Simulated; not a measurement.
# NaMnAl: from a guess to a relaxed structure, part 3 of 4

Aim: relax a trial structure of NaMnAl and see where it ends.

DFT PBE, scalar-relativistic, plane waves, PAW. The steps go on from the part before.

**4. Final relaxation**

The end of the coarse run is made exact in the group found at a tolerance of 0.06 Å and reduced to its primitive cell.

Contents of input.yaml:

```yaml
crystal:
  lattice:
    - [4.8432053593, 0.0, 0.0]
    - [-2.4216026797, 4.1943388769, 0.0]
    - [0.0, 0.0, 2.703505344]
  atoms:
    - { symbol: Na, position: [0.0, 0.0, 0.0] }
    - { symbol: Mn, position: [0.3333333333, 0.6666666667, 0.5], spin: 4.03 }
    - { symbol: Al, position: [0.6666666667, 0.3333333333, 0.0] }
basis:
  ecutwfc: 420
kpoints:
  mp_grid: { grid: [12, 12, 18] }
hamiltonian:
  xc: pbe
scf:
  occupations: { method: gaussian, width: 0.1 }
output:
  forces: true
  stress: true
  eigenvalues: true
  populations: true
  write_density: true
  write_potential: true
  elf: true
  volumetric_format: npy
magnetization:
  spin_polarized: true
relax:
  adjacent_minimum: "off"
  f_tol: 0.01
  max_steps: 80
  cell: { stress_tol: 0.05 }
```

The run is started by

```sh
$ dft run input.yaml --threads 1 --pin off --max-ram 2560MiB --backend cpu --events-out ev --progress --plain --runs-dir out
```

The log of the run:

```text
Warning: RAYON_NUM_THREADS=1 ignored (pool sized by the plan → 1); use --threads N
Engine: dft, aarch64-unknown-linux-gnu
Pseudopotentials: kind: paw
Pseudopotential: Na, paw, valence charge 9, recommended cutoff 420 eV (normal), Na.paw
Pseudopotential: Mn, paw, valence charge 15, recommended cutoff 420 eV (normal), Mn.paw
Pseudopotential: Al, paw, valence charge 3, recommended cutoff 420 eV (normal), Al.paw
Functional definition: PBE
  parameter kappa = 0.804
  parameter beta = 0.06672455060314922
  exchange = pbe_x(kappa = kappa, mu = beta*pi^2/3)
  correlation = pbe_c(beta = beta)
Crystal: 3 atoms, lattice volume = 54.919 Å³
Basis set: ecut = 420 eV, 1083 PW (Γ), exchange–correlation on 72×72×40 points (8 copies of the dense FFT grid, shifted against one another)
Bands: 20, of which v1, the nominal top of the filled ones, is band 14 counted from 1 (13 counted from 0)
Symmetry: 12 space group operations
Space group: P-6m2 (ITA 187), of the structure as read, at distance tolerance 3.8e-5 Å
Magnetic group: BNS 187.209 (UNI 1439), of the structure as read, at distance tolerance 3.8e-5 Å
k-points: 190 of 2592 (time reversal used)
Non-local potential: Na, projectors of the file, l = 0: 3, l = 1: 2, l = 2: 1
Non-local potential: Mn, projectors of the file, l = 0: 3, l = 1: 2, l = 2: 3, l = 3: 1
Non-local potential: Al, projectors of the file, l = 0: 2, l = 1: 2, l = 2: 1
PAW form: soft (Blöchl's): semilocal exchange-correlation on the pseudo side does not see the compensation charge
PAW one-centre angular grid: Na, 110 points (default); XC on 64 Gauss nodes
PAW one-centre angular grid: Mn, 590 points (default); XC on 64 Gauss nodes
PAW one-centre angular grid: Al, 110 points (default); XC on 64 Gauss nodes
Initial density: superposition of atomic densities (chi_scale 0.1, normalization cell, long waves kept (reshape's long-wave potential 0.00 eV rms))
Starting moments: Σ|m| = 4.03 μB on 1 of 3 sites
Initial wavefunctions: pseudopotential atomic-orbital guess
Functional: x = pbe(κ = 0.804, μ = 0.2195149727645171), c = pbe(β = 0.06672455060314922)
iter 1 solved again at ethr=2.90e-3 eV; its pass at ethr=3.10e-3 eV (dr2=7.84e-1 eV) is discarded
SCF iter   1: F=—  HF=-5921.356240 eV  |F-HF|=—  |Δ(HF+E_count)|=         —  Δρ=2.21e-2 (↑2.21e-2 ↓1.82e-2)  dr2=7.85e-1  dr2_m=3.12e-2  M=3.765 μB ∫|m|=4.139 μB  β_m=0.30  ethr=2.90e-3  ⟨swp⟩=1.0  Hψ=42047  notcnv=0
Mixer restart at iter 1: flushing history
preconditioner: auto → none  [metal: Δε(μ)=0.010 eV  Ē_g=6.123 eV  σ=0.100 eV  W_gap=0.05  n_scr=8 (ndim 8)  ℏωp=16.6 eV  f_vac=0.000  D(μ)=1.35/eV (n_scr^D=6)  sad-step TF]
SCF iter   2: F=—  HF=-5921.161978 eV  |F-HF|=—  |Δ(HF+E_count)|=   1.94e-1  Δρ=1.12e-2 (↑7.53e-3 ↓1.12e-2)  dr2=1.63e-1  dr2_m=1.48e-2  M=3.773 μB ∫|m|=4.174 μB  β_m=0.36  ethr=2.90e-3  ⟨swp⟩=2.1  Hψ=11220  notcnv=0
SCF iter   3: F=—  HF=-5921.268766 eV  |F-HF|=—  |Δ(HF+E_count)|=         —  Δρ=6.75e-3 (↑5.37e-3 ↓6.75e-3)  dr2=5.67e-2  dr2_m=6.04e-3  M=3.741 μB ∫|m|=4.166 μB  β_m=0.36  ethr=6.02e-4  ⟨swp⟩=2.0  Hψ=12187  notcnv=0  defer=329
Mixer restart at iter 3: flushing history
SCF iter   4: F=—  HF=-5921.349312 eV  |F-HF|=—  |Δ(HF+E_count)|=   8.05e-2  Δρ=4.40e-3 (↑2.94e-3 ↓4.40e-3)  dr2=1.83e-2  dr2_m=2.75e-3  M=3.730 μB ∫|m|=4.170 μB  β_m=0.60  ethr=2.10e-4  ⟨swp⟩=2.1  Hψ=10660  notcnv=0  defer=338
SCF iter   5: F=—  HF=-5921.429057 eV  |F-HF|=—  |Δ(HF+E_count)|=         —  Δρ=3.14e-3 (↑2.40e-3 ↓3.14e-3)  dr2=1.77e-2  dr2_m=3.55e-4  M=3.699 μB ∫|m|=4.170 μB  β_m=0.60  ethr=6.77e-5  ⟨swp⟩=2.0  Hψ=11948  notcnv=0  defer=394
Mixer restart at iter 5: flushing history
SCF iter   6: F=—  HF=-5921.445972 eV  |F-HF|=—  |Δ(HF+E_count)|=   1.69e-2  Δρ=5.81e-3 (↑5.81e-3 ↓2.03e-3)  dr2=3.35e-2  dr2_m=2.07e-3  M=3.693 μB ∫|m|=4.169 μB  β_m=0.33  ethr=6.56e-5  ⟨swp⟩=2.1  Hψ=15501  notcnv=0  defer=425
SCF iter   7: F=—  HF=-5921.437250 eV  |F-HF|=—  |Δ(HF+E_count)|=   8.72e-3  Δρ=1.31e-3 (↑1.31e-3 ↓7.62e-4)  dr2=3.63e-4  dr2_m=4.62e-4  M=3.693 μB ∫|m|=4.169 μB  β_m=0.72  ethr=6.56e-5  ⟨swp⟩=2.0  Hψ=12540  notcnv=0  defer=500
SCF iter   8: F=—  HF=-5921.438720 eV  |F-HF|=—  |Δ(HF+E_count)|=   1.47e-3  Δρ=5.97e-4 (↑5.97e-4 ↓2.06e-4)  dr2=2.49e-4  dr2_m=2.73e-5  M=3.686 μB ∫|m|=4.167 μB  β_m=0.65  ethr=1.35e-6  ⟨swp⟩=2.0  Hψ=11062  notcnv=0  defer=498
SCF iter   9: F=—  HF=-5921.438693 eV  |F-HF|=—  |Δ(HF+E_count)|=   2.77e-5  Δρ=2.19e-4 (↑2.19e-4 ↓1.38e-4)  dr2=7.09e-5  dr2_m=2.02e-6  M=3.687 μB ∫|m|=4.167 μB  β_m=0.77  ethr=9.21e-7  ⟨swp⟩=2.0  Hψ=9409  notcnv=0  defer=501
SCF iter  10: F=—  HF=-5921.438716 eV  |F-HF|=—  |Δ(HF+E_count)|=   2.32e-5  Δρ=3.40e-5 (↑1.32e-5 ↓3.40e-5)  dr2=7.26e-7  dr2_m=2.12e-7  M=3.687 μB ∫|m|=4.167 μB  β_m=0.84  ethr=2.63e-7  ⟨swp⟩=2.0  Hψ=9308  notcnv=0  defer=506
SCF iter  11: F=—  HF=-5921.438716 eV  |F-HF|=—  |Δ(HF+E_count)|=   3.77e-7  Δρ=4.19e-6 (↑2.16e-6 ↓4.19e-6)  dr2=3.10e-9  dr2_m=3.98e-9  M=3.687 μB ∫|m|=4.167 μB  β_m=0.85  ethr=2.69e-9  ⟨swp⟩=2.0  Hψ=11496  notcnv=0  defer=506
SCF iter  12: F=-5921.438716 eV  HF=-5921.438716 eV  |F-HF|=7.17e-10  |Δ(HF+E_count)|=   8.19e-9  Δρ=1.70e-6 (↑1.70e-6 ↓1.13e-6)  dr2=1.21e-9  dr2_m=4.93e-10  M=3.687 μB ∫|m|=4.167 μB  ethr=1.15e-11  ⟨swp⟩=7.8  Hψ=43574  notcnv=0
SCF 1 converged in 12 iterations: F = -5921.438716 eV  dr2 = 1.21e-9
relax step   1: F+E_penalty+E_count = -5921.43871622 eV  Δ(F+E_penalty+E_count) = +0.000e0 eV  max|allowed force component| = 4.385e-17 eV/Å  Δτ_max = 0.0000 Å  P = -0.098 GPa  Ω = 54.919 Å³  (12 SCF iters, dr2 threshold 1.00e-7 eV, accepted)
Crystal: 3 atoms, lattice volume = 54.598 Å³
Basis set: ecut = 420 eV, 1065 PW (Γ), exchange–correlation on 72×72×40 points (8 copies of the dense FFT grid, shifted against one another)
Initial density: handed on by an earlier stage of this run
Starting moments: Σ|m| = 4.03 μB on 1 of 3 sites; this step starts from the density that it was given
Initial wavefunctions: those handed on with the density
iter 1 solved again at ethr=5.19e-7 eV; its pass at ethr=3.10e-3 eV (dr2=1.40e-4 eV) is discarded
SCF iter   1: F=—  HF=-5921.440747 eV  |F-HF|=—  |Δ(HF+E_count)|=         —  Δρ=6.22e-4 (↑6.22e-4 ↓5.91e-4)  dr2=1.40e-4  dr2_m=1.54e-4  M=3.672 μB ∫|m|=4.159 μB  β_m=0.65  ethr=5.19e-7  ⟨swp⟩=2.2  Hψ=44844  notcnv=0
preconditioner: auto → none  [metal: Δε(μ)=0.002 eV  Ē_g=6.158 eV  σ=0.100 eV  W_gap=0.01  n_scr=6 (ndim 8)  ℏωp=16.7 eV  f_vac=0.000  D(μ)=1.36/eV (n_scr^D=6)]
SCF iter   2: F=—  HF=-5921.440777 eV  |F-HF|=—  |Δ(HF+E_count)|=   2.99e-5  Δρ=2.15e-4 (↑1.58e-4 ↓2.15e-4)  dr2=1.27e-5  dr2_m=1.50e-5  M=3.671 μB ∫|m|=4.160 μB  β_m=0.56  ethr=5.19e-7  ⟨swp⟩=2.1  Hψ=9827  notcnv=0
SCF iter   3: F=—  HF=-5921.440794 eV  |F-HF|=—  |Δ(HF+E_count)|=   1.72e-5  Δρ=7.10e-5 (↑6.11e-5 ↓7.10e-5)  dr2=8.29e-7  dr2_m=1.95e-6  M=3.671 μB ∫|m|=4.161 μB  β_m=0.58  ethr=4.69e-8  ⟨swp⟩=2.0  Hψ=10445  notcnv=0
SCF iter   4: F=—  HF=-5921.440797 eV  |F-HF|=—  |Δ(HF+E_count)|=   3.30e-6  Δρ=2.86e-5 (↑1.71e-5 ↓2.86e-5)  dr2=7.59e-8  dr2_m=2.38e-7  M=3.671 μB ∫|m|=4.161 μB  β_m=0.79  ethr=3.07e-9  ⟨swp⟩=2.0  Hψ=12084  notcnv=0
SCF iter   5: F=-5921.440798 eV  HF=-5921.440798 eV  |F-HF|=1.30e-8  |Δ(HF+E_count)|=   7.50e-7  Δρ=9.48e-6 (↑3.82e-6 ↓9.48e-6)  dr2=3.95e-8  dr2_m=1.88e-8  M=3.671 μB ∫|m|=4.162 μB  ethr=2.81e-10  ⟨swp⟩=5.3  Hψ=42920  notcnv=0
SCF 2 converged in 5 iterations: F = -5921.440798 eV  dr2 = 3.95e-8
relax step   2: F+E_penalty+E_count = -5921.44079822 eV  Δ(F+E_penalty+E_count) = -2.082e-3 eV  max|allowed force component| = 1.422e-17 eV/Å  Δτ_max = 0.0000 Å  P = +0.076 GPa  Ω = 54.598 Å³  energy of the carried Pulay correction = +7.171e-5 eV  (5 SCF iters, dr2 threshold 3.00e-7 eV, accepted)
Crystal: 3 atoms, lattice volume = 54.675 Å³
iter 1 solved again at ethr=3.83e-8 eV; its pass at ethr=3.10e-3 eV (dr2=1.03e-5 eV) is discarded
SCF iter   1: F=—  HF=-5921.440818 eV  |F-HF|=—  |Δ(HF+E_count)|=         —  Δρ=2.00e-4 (↑2.00e-4 ↓1.03e-4)  dr2=1.01e-5  dr2_m=9.92e-6  M=3.672 μB ∫|m|=4.165 μB  β_m=0.65  ethr=3.83e-8  ⟨swp⟩=2.1  Hψ=39427  notcnv=0
preconditioner: auto → none  [metal: Δε(μ)=0.009 eV  Ē_g=6.153 eV  σ=0.100 eV  W_gap=0.05  n_scr=6 (ndim 8)  ℏωp=16.7 eV  f_vac=0.000  D(μ)=1.36/eV (n_scr^D=6)]
SCF iter   2: F=—  HF=-5921.440818 eV  |F-HF|=—  |Δ(HF+E_count)|=   5.83e-7  Δρ=7.06e-5 (↑7.06e-5 ↓6.65e-5)  dr2=7.30e-6  dr2_m=2.21e-7  M=3.671 μB ∫|m|=4.164 μB  β_m=0.41  ethr=3.75e-8  ⟨swp⟩=2.0  Hψ=12766  notcnv=0
SCF iter   3: F=—  HF=-5921.440819 eV  |F-HF|=—  |Δ(HF+E_count)|=   2.96e-7  Δρ=5.70e-5 (↑5.70e-5 ↓3.93e-5)  dr2=3.91e-7  dr2_m=1.09e-6  M=3.671 μB ∫|m|=4.165 μB  β_m=0.46  ethr=2.70e-8  ⟨swp⟩=2.0  Hψ=11967  notcnv=0
SCF iter   4: F=—  HF=-5921.440819 eV  |F-HF|=—  |Δ(HF+E_count)|=   7.90e-7  Δρ=2.40e-5 (↑2.36e-5 ↓2.40e-5)  dr2=5.41e-8  dr2_m=2.69e-7  M=3.671 μB ∫|m|=4.165 μB  β_m=0.59  ethr=1.45e-9  ⟨swp⟩=1.9  Hψ=10354  notcnv=0
SCF iter   5: F=—  HF=-5921.440820 eV  |F-HF|=—  |Δ(HF+E_count)|=   5.31e-7  Δρ=8.34e-6 (↑3.74e-6 ↓8.34e-6)  dr2=1.59e-8  dr2_m=1.73e-8  M=3.671 μB ∫|m|=4.165 μB  β_m=0.76  ethr=2.00e-10  ⟨swp⟩=2.0  Hψ=11831  notcnv=0
SCF iter   6: F=—  HF=-5921.440820 eV  |F-HF|=—  |Δ(HF+E_count)|=   1.38e-7  Δρ=2.10e-6 (↑9.27e-7 ↓2.10e-6)  dr2=4.90e-9  dr2_m=8.75e-10  M=3.672 μB ∫|m|=4.165 μB  β_m=0.74  ethr=5.90e-11  ⟨swp⟩=2.0  Hψ=12460  notcnv=0
SCF iter   7: F=-5921.440820 eV  HF=-5921.440820 eV  |F-HF|=1.83e-9  |Δ(HF+E_count)|=   1.04e-8  Δρ=1.31e-6 (↑5.38e-7 ↓1.31e-6)  dr2=2.17e-9  dr2_m=1.59e-10  M=3.672 μB ∫|m|=4.165 μB  ethr=1.81e-11  ⟨swp⟩=4.7  Hψ=36924  notcnv=0
SCF 3 converged in 7 iterations: F = -5921.440820 eV  dr2 = 2.17e-9
relax step   3: F+E_penalty+E_count = -5921.44082001 eV  Δ(F+E_penalty+E_count) = -2.180e-5 eV  max|allowed force component| = 4.539e-17 eV/Å  Δτ_max = 0.0000 Å  P = +0.003 GPa  Ω = 54.675 Å³  energy of the carried Pulay correction = +5.353e-5 eV  (7 SCF iters, dr2 threshold 8.56e-8 eV, accepted)
Initial wavefunctions: pseudopotential atomic-orbital guess (no wavefunctions were taken with the density)
iter 1 solved again at ethr=6.19e-9 eV; its pass at ethr=3.10e-3 eV (dr2=1.67e-6 eV) is discarded
SCF iter   1: F=—  HF=-5921.440700 eV  |F-HF|=—  |Δ(HF+E_count)|=         —  Δρ=7.16e-5 (↑7.15e-5 ↓7.16e-5)  dr2=2.52e-7  dr2_m=4.13e-9  M=3.672 μB ∫|m|=4.165 μB  β_m=0.65  ethr=6.19e-9  ⟨swp⟩=4.0  Hψ=56964  notcnv=0
preconditioner: auto → none  [metal: Δε(μ)=0.008 eV  Ē_g=6.154 eV  σ=0.100 eV  W_gap=0.05  n_scr=6 (ndim 8)  ℏωp=16.7 eV  f_vac=0.000  D(μ)=1.36/eV (n_scr^D=6)]
SCF iter   2: F=—  HF=-5921.440762 eV  |F-HF|=—  |Δ(HF+E_count)|=   6.21e-5  Δρ=2.51e-5 (↑2.51e-5 ↓2.51e-5)  dr2=3.68e-8  dr2_m=8.51e-10  M=3.672 μB ∫|m|=4.165 μB  β_m=0.60  ethr=9.33e-10  ⟨swp⟩=2.0  Hψ=10419  notcnv=0
SCF iter   3: F=—  HF=-5921.440770 eV  |F-HF|=—  |Δ(HF+E_count)|=   8.40e-6  Δρ=7.02e-6 (↑7.02e-6 ↓4.73e-6)  dr2=1.72e-8  dr2_m=2.53e-9  M=3.672 μB ∫|m|=4.165 μB  β_m=0.49  ethr=1.36e-10  ⟨swp⟩=2.0  Hψ=12015  notcnv=0
SCF iter   4: F=—  HF=-5921.440770 eV  |F-HF|=—  |Δ(HF+E_count)|=   2.82e-7  Δρ=1.08e-6 (↑9.94e-7 ↓1.08e-6)  dr2=7.79e-10  dr2_m=2.48e-11  M=3.672 μB ∫|m|=4.165 μB  β_m=0.57  ethr=6.38e-11  ⟨swp⟩=2.1  Hψ=10992  notcnv=0
SCF iter   5: F=—  HF=-5921.440771 eV  |F-HF|=—  |Δ(HF+E_count)|=   7.51e-7  Δρ=5.06e-7 (↑4.26e-7 ↓5.06e-7)  dr2=1.46e-10  dr2_m=5.52e-11  M=3.672 μB ∫|m|=4.165 μB  β_m=0.73  ethr=2.89e-12  ⟨swp⟩=2.1  Hψ=12560  notcnv=0
SCF iter   6: F=—  HF=-5921.440771 eV  |F-HF|=—  |Δ(HF+E_count)|=   1.47e-9  Δρ=1.90e-7 (↑1.62e-7 ↓1.90e-7)  dr2=1.08e-11  dr2_m=1.40e-11  M=3.672 μB ∫|m|=4.165 μB  β_m=0.78  ethr=1.00e-12  ⟨swp⟩=2.0  Hψ=11045  notcnv=0
SCF iter   7: F=—  HF=-5921.440771 eV  |F-HF|=—  |Δ(HF+E_count)|=  6.37e-11  Δρ=1.12e-7 (↑1.12e-7 ↓1.12e-7)  dr2=5.99e-12  dr2_m=4.88e-12  M=3.672 μB ∫|m|=4.165 μB  β_m=0.89  ethr=1.00e-12  ⟨swp⟩=1.5  Hψ=8650  notcnv=0
SCF iter   8: F=-5921.440771 eV  HF=-5921.440771 eV  |F-HF|=1.82e-12  |Δ(HF+E_count)|=  2.91e-11  Δρ=5.83e-8 (↑2.29e-8 ↓5.83e-8)  dr2=2.60e-12  dr2_m=2.93e-13  M=3.672 μB ∫|m|=4.165 μB  ethr=1.00e-12  ⟨swp⟩=4.0  Hψ=28566  notcnv=0
SCF 4 converged in 8 iterations: F = -5921.440771 eV  dr2 = 2.60e-12
relax step   4: F+E_penalty+E_count = -5921.44077116 eV  Δ(F+E_penalty+E_count) = +4.886e-5 eV  max|allowed force component| = 4.664e-17 eV/Å  Δτ_max = 0.0000 Å  P = +0.003 GPa  Ω = 54.675 Å³  stress off target by 1.11e-2 GPa  SCF on the basis re-selected at this cell (its energy is not comparable with the rows above)  (8 SCF iters)
basis re-selected at this cell: Δ(F+E_penalty+E_count) = +4.886e-5 eV, ΔP = +0.000 GPa vs the last step (what re-selecting the basis moved, of the pressure what is left beyond the Pulay correction that the steps carried, after the strain that the cell walked since its last selection, with what the two solves' SCF thresholds leave and, on support functions, any second-order correction that the steps lacked; it is no measure of the basis error at this ecutwfc). This SCF's stress stands 1.11e-2 GPa from its target on what of the cell is left free (relax.cell.stress_tol is 5.00e-2 GPa) and its largest allowed force component is 4.66e-17 eV/Å (relax.f_tol is 1.00e-2 eV/Å): within both
SCF converged after 8 iterations
Magnetization: 3.6715 μB (15.3358 up, 11.6642 down)
Absolute magnetization: 4.1653 μB (∫|ρ↑−ρ↓|, with the PAW one-centre terms)
Spin contamination: 0.2243 ħ² per cell (⟨S²⟩ above its minimum at these occupations)
Per-site moments (μB) at R_I (Å): [(-0.018039905399712366, 1.1222314333788268), (3.673554766923304, 1.1222314333788268), (-0.10847216608575745, 1.1222314333788268)]
Free energy (F): -5921.440771 eV
Harris-Foulkes:  -5921.440771 eV  (|F-HF|=1.82e-12)
Internal energy: -5921.433958 eV  (E = F + TS)
E sigma→0 (E₀):  -5921.437364 eV
Entropy (-TS):   -0.006814 eV (-2.271 meV/atom)
Fermi energy:    7.817944 eV
--- Per-component energies (eV) ---
  E_band       = -512.161170
  E_kinetic    = 442.951725
  E_local      = -3924.071010  (includes V_loc(G=0)·N_el)
  E_nonlocal   = 375.052256
  E_hartree    = 1581.716691
  E_xc         = -189.443703
  E_vxc        = -220.577774  (∫ρ·V_xc dr)
  E_paw        = -2035.026568  (= ΣΔE_a)
  E_vpaw       = -348.949649  (= ΣTr[D̂ρ^β])
  E_aug_tail   = -0.000034  (compensation charges beyond the density's cutoff)
  E_ewald      = -2172.613316
  E_smearing   = -0.006814  (= −TS)
  E_closure    = -0.000000  (closes the sum)
  Σ components = -5921.440771   (vs F -5921.440771, Δ=0.00e0)
--- Forces (eV/Å), atoms counted from 1 ---
  atom   1  Na     0.00000000     0.00000000     0.00000000
  atom   2  Mn    -0.00000000    -0.00000000     0.00000000
  atom   3  Al     0.00000000    -0.00000000     0.00000000
  max |Σ_I F_I| component: 5.78e-18 eV/Å
--- Stress (GPa, compression-positive) ---
       -0.000855      -0.000000       0.000000
       -0.000000      -0.000855       0.000000
        0.000000       0.000000       0.011059
  P = ⅓ Tr σ = 0.0031 GPa (0.031 kbar)
--- Band table (eV; the first three rows and the last of 380) ---
  k-point 0 ↑: bands = ["-73.1509", "-44.4362", "-42.0064", "-42.0064", "-41.5890", "-16.3539", "-16.3539", "-16.2613", "-0.0414", "4.5804", "4.7838", "4.7838", "6.4028", "6.4028", "8.0832", "8.0832", "8.6502", "10.3608", "10.3608", "13.3455"]
  k-point 1 ↑: bands = ["-73.1504", "-44.4352", "-42.0060", "-42.0060", "-41.5935", "-16.3525", "-16.3525", "-16.2717", "0.0228", "4.6345", "4.8031", "4.8031", "6.3187", "6.3187", "8.1903", "8.1903", "8.6971", "10.4162", "10.4162", "13.3925"]
  k-point 2 ↑: bands = ["-73.1491", "-44.4321", "-42.0047", "-42.0047", "-41.6065", "-16.3484", "-16.3484", "-16.3016", "0.2146", "4.7910", "4.8584", "4.8584", "6.1153", "6.1153", "8.4648", "8.4648", "8.8376", "10.5835", "10.5835", "13.5238"]
  k-point 189 ↓: bands = ["-69.2029", "-44.4090", "-38.0515", "-38.0503", "-38.0503", "-16.6043", "-16.3220", "-16.3211", "5.5917", "5.8217", "6.8487", "8.0706", "8.4501", "8.9029", "9.4901", "9.5340", "9.9370", "11.8136", "12.0809", "14.9836"]
--- Relaxed structure (3 steps of the walk, 3 accepted, 1 SCFs on fresh bases) ---
  F+E_penalty+E_count = -5921.44077116 eV   max|allowed force component| = 4.664e-17 eV/Å   (the final SCF, on the basis selected at the relaxed cell)
  cell:  # Å, volume = 54.6750 Å³
    - [4.81725778333477, 2.8712830553408657e-11, 0.0]
    - [-2.408628891692251, 4.171867616931868, 0.0]
    - [0.0, 0.0, 2.7205610506153377]
  atoms:
    - { symbol: Na, position: [3.008306944682833e-34, 5.66314183901376e-34, 0.0] }
    - { symbol: Mn, position: [0.33333333333333337, 0.6666666666666667, 0.49999999999999994] }
    - { symbol: Al, position: [0.6666666666666667, 0.33333333333333337, 0.0] }
--- Löwdin populations: 3 sites ---
  site symbol       q [e]    m [muB]
     0     Na      8.4374    -0.0178
     1     Mn     14.4021     3.9443
     2     Al      3.9593    -0.2853
  spilling = 0.007452 (of n_electrons = 27.000000)
```

Run time: 3.7 min. Hardware: 1 thread of Arm Neoverse V1, shared host; peak memory 0.68 GiB.

Relaxation path:

| step | E - E(step 1) (eV/cell) | largest force component (eV/Å) | pressure (GPa) | volume (Å³) |
| --- | --- | --- | --- | --- |
| 1 | 0.0000 | 0.0000 | -0.10 | 54.92 |
| 2 | -0.0021 | 0.0000 | 0.08 | 54.60 |
| 3 | -0.0021 | 0.0000 | 0.00 | 54.68 |
| 4 | -0.0021 | 0.0000 | 0.00 | 54.68 |

Step 1 is the start. Step 4 repeats the geometry before it on a plane-wave basis chosen anew for that cell, so its energy need not be comparable with the rows above.

|  | before | after | change |
| --- | --- | --- | --- |
| a (Å) | 4.843 | 4.817 | -0.5 % |
| b (Å) | 4.843 | 4.817 | -0.5 % |
| c (Å) | 2.704 | 2.721 | +0.6 % |
| volume (Å³/atom) | 18.31 | 18.23 | -0.4 % |
| shortest distance (Å) | 2.704 | 2.721 | +0.6 % |
| space group (0.01 Å) | P-6m2 | P-6m2 | same |

The run keeps the 12 symmetry operations of the start, so it could not have lowered the symmetry.

By site:

```csv
atom,moment in the atom's sphere (μB),Löwdin electrons
Na1,-0.02,8.44
Mn2,3.67,14.40
Al3,-0.11,3.96
```

The Löwdin counts miss 0.20 of the 27 electrons, which the atomic orbitals do not span, so they are no charges.

Density in a lattice plane of the grid's cell (edges 4.82 and 4.82 Å, at 0.000 of the third edge), which holds Na and Al.

Ten even steps from ' ' (0.07 e/Å³) to '@' (20.77 e/Å³):
```
##==..                                    ..++##
::..                                      ..----
                                                
                                                
                                                
                                                
                                                
                                                
                                                
                                                
                                                
                                                
                                                
                                                
                                                
                                                
                                                
::----..                                      ..
####++..                                    ..==
@@%%==..                                  ..==%%
```
Columns run along the first of these edges and rows up along the second, over one cell in 24 and 20 even steps from the bottom left corner. Atoms in the plane (fractional): Na at (0.00, 0.00), Al at (0.67, 0.33).

ELF in the same plane.

Ten even steps from '0' (0.03) to '9' (0.78):
```
467400257788887641015764
764001456666666531015776
420013555555555420013666
000244544444455421000111
023455444444455432000000
456554433344456654322223
776654433344567777665667
887654433455678888878888
987654444567899998777999
987654445678999864346899
987655556789997410015899
876555567899973011004899
764333457899730254015998
421111246887411341037886
000000025786300000367752
012100014776421125776310
466630014788766678763002
767751015789999998620046
446751026899999986300476
136730036889998863003763
```
Columns run along the first of these edges and rows up along the second, over one cell in 24 and 20 even steps from the bottom left corner. Atoms in the plane (fractional): Na at (0.00, 0.00), Al at (0.67, 0.33).

Both are smooth fields of the valence electrons: close to the nuclei they are not physical.

Spin density (up less down) in a lattice plane of the grid's cell (edges 4.82 and 4.82 Å, at 0.000 of the third edge), which holds Na and Al.

Ten even steps from '0' (-0.03 e/Å³) to '9' (0.04 e/Å³):
```
333433332222222233334333
334333333333333333334333
333444444444444444333333
333444556666655443333333
233445678887654433222222
223456799987644322111112
123456899976432211100011
123457898764321100000001
112456777543210000000000
112456665431100001110000
123455543211000122221000
123444433210001333321000
123444332100013333320001
233443321000123333210001
233333221000123332100012
333333211000012210000122
334433211000000000001223
333433211000000000112233
333433221100000011123343
333433222111111122233433
```
Columns run along the first of these edges and rows up along the second, over one cell in 24 and 20 even steps from the bottom left corner. Atoms in the plane (fractional): Na at (0.00, 0.00), Al at (0.67, 0.33).

Outside the cores ELF peaks at 0.78 on the Al–Mn line, 1.1 Å from Al; 0.73 on the Al–Al line, 1.4 Å from Al.

(Continued in part 4 of 4.)
